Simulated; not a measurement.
# BGeH4 (doublet): trial inputs and their diagnosis at distance Ge1–B2 = 1.974 Å

2 inputs are run for BGeH4 (doublet) as typed; the log has to tell whether the result can be used and what must change.

Method: the settings change from run to run; program: unnamed code, Gaussian basis.

19 further runs of the same task are left out: 1 for a mislabelled method, 15 that didn't finish, 3 set aside as unsound or not needed.

### Step 1. The system

The geometry derives from a PBE0/def2-TZVP stationary point (not a proven minimum). One bond is set to the value named and the two fragments are kept rigid. No spin-orbit coupling is included. 

6 atoms, charge 0, spin multiplicity 2.

Atoms are counted from 1 here; the program's logs count them from 0.

Bond lengths: Ge1–B2 1.974 Å, Ge1–H3 1.536 Å, Ge1–H4 1.536 Å, B2–H5 1.193 Å, B2–H6 1.193 Å. Angles: B2–Ge1–H3 125.2°, B2–Ge1–H4 125.2°, H3–Ge1–H4 109.7°, Ge1–B2–H5 119.1°, Ge1–B2–H6 119.1°, H5–B2–H6 121.9°.

As a file:

```
Ge    0.0000    0.0000    0.2823
B     0.0000    0.0000   -1.6912
H     0.0000    1.2553    1.1670
H     0.0000   -1.2553    1.1670
H     0.0000    1.0424   -2.2706
H     0.0000   -1.0424   -2.2706
```

### Step 2. Try 1

in.yaml

```yaml
crystal:
  periodic: [false, false, false]
  atoms:
    - {symbol: Ge, position_ang: [0.000000, 0.000000, 0.282333]}
    - {symbol: B, position_ang: [0.000000, 0.000000, -1.691224]}
    - {symbol: H, position_ang: [0.000000, 1.255258, 1.166980]}
    - {symbol: H, position_ang: [0.000000, -1.255258, 1.166980]}
    - {symbol: H, position_ang: [0.000000, 1.042369, -2.270633]}
    - {symbol: H, position_ang: [0.000000, -1.042369, -2.270633]}
basis:
  gaussian: {orbitals: 6-31G}
magnetization: {spin_polarized: false, initial_magnetization: 1}
correlation: {method: sc_nevpt2, electrons: outside_noble_gas, active_space: {window: {electrons: 3, orbitals: 2}, states: [{multiplicity: 2, weights: [1, 1, 0.5, 1]}], root: 0}}
accuracy: high
output: {forces: true}
```

Launch:

```sh
$ dft run in.yaml --threads 1 --pin off --events-out ev --progress --plain --max-ram 2393MiB
```

Standard output:

```text
Functional definition: HF
  name "HF"
  cite "Fock, Z. Phys. 61, 126 (1930) doi:10.1007/BF01340294"
  parent pbe
  exchange = exact_x
  correlation = 0
915 factors; integrals over basis functions are off by at most 4.4e-9 eV
mean field evaluation 1: about -57196.3615 eV, gradient 1.2e1 eV
mean field evaluation 2: about -57196.3977 eV, gradient 1.2e1 eV
mean field evaluation 4: about -57197.1506 eV, gradient 2.0e0 eV
mean field evaluation 8: about -57197.1730 eV, gradient 2.8e-1 eV
mean field evaluation 16: about -57197.1744 eV, gradient 5.1e-8 eV
mean field -57197.17438364 eV, -2101.9573889616 hartree, gradient 5.1e-8 eV, S^2 0.750000; 0 other end points of the search recorded, 0 dependent functions left out
reference -57197.17438364 eV, -2101.9573889616 hartree; 21, 20 occupied and 25, 26 virtual orbitals, 915 factors
Error: 4 states are sought, and the space of determinants holds 2 states of this symmetry and spin
```

Wall time 1.3 s (1 thread of Arm Neoverse V1, shared host).

What is wrong: The run stopped with an error. It says: «4 states are sought, and the space of determinants holds 2 states of this symmetry and spin». Cure: ask for fewer states or enlarge the space.

### Step 3. Try 2

in.yaml

```yaml
crystal:
  periodic: [false, false, false]
  atoms:
    - {symbol: Ge, position_ang: [0.000000, 0.000000, 0.282333]}
    - {symbol: B, position_ang: [0.000000, 0.000000, -1.691224]}
    - {symbol: H, position_ang: [0.000000, 1.255258, 1.166980]}
    - {symbol: H, position_ang: [0.000000, -1.255258, 1.166980]}
    - {symbol: H, position_ang: [0.000000, 1.042369, -2.270633]}
    - {symbol: H, position_ang: [0.000000, -1.042369, -2.270633]}
basis:
  gaussian: {orbitals: cc-pVDZ}
magnetization: {spin_polarized: false, initial_magnetization: 1}
correlation: {method: caspt2, electrons: outside_noble_gas}
accuracy: high
scf: {lower_state_search: off}
output: {forces: true}
```

Same command.

Standard output:

```text
Error: YAML parse error: error: line 13 column 23: unknown variant `caspt2`, expected one of mp2, rpa, ccsd, ccsd_t, bccd, bccd_t, ccsdt, ccsdt_q, ccsdt_q_b, ccsdtq, fci, sc_nevpt2, fic_nevpt4_sd, fic_mrcisd_q, fic_mrcisd_q_relaxed
  --> <input>:13:23
   |
11 |   gaussian: {orbitals: cc-pVDZ}
12 | magnetization: {spin_polarized: false, initial_magnetization: 1}
13 | correlation: {method: caspt2, electrons: outside_noble_gas}
   |                       ^ unknown variant `caspt2`, expected one of mp2, rpa, ccsd, ccsd_t, bccd, bccd_t, ccsdt, ccsdt_q, ccsdt_q_b, ccsdtq, fci, sc_nevpt2, fic_nevpt4_sd, fic_mrcisd_q, fic_mrcisd_q_relaxed
14 | accuracy: high
15 | scf: {lower_state_search: off}
   |
```

Wall time 0.03 s (1 thread of Arm Neoverse V1, shared host).

**Diagnosis.** The run was refused. The method's name isn't one that the program knows. Fix: name one from the list in the message.

### Step 4. How the runs ended

```
try              level                ended                                                                                        cause    time
  1  NEVPT2(3,2)/6-31G  stopped by an error  4 states are sought, and the space of determinants holds 2 states of this symmetry and spin   1.3 s
  2   'caspt2'/cc-pVDZ              refused                                           the method's name isn't one that the program knows  0.03 s
```

1 stopped by an error, 1 refused.
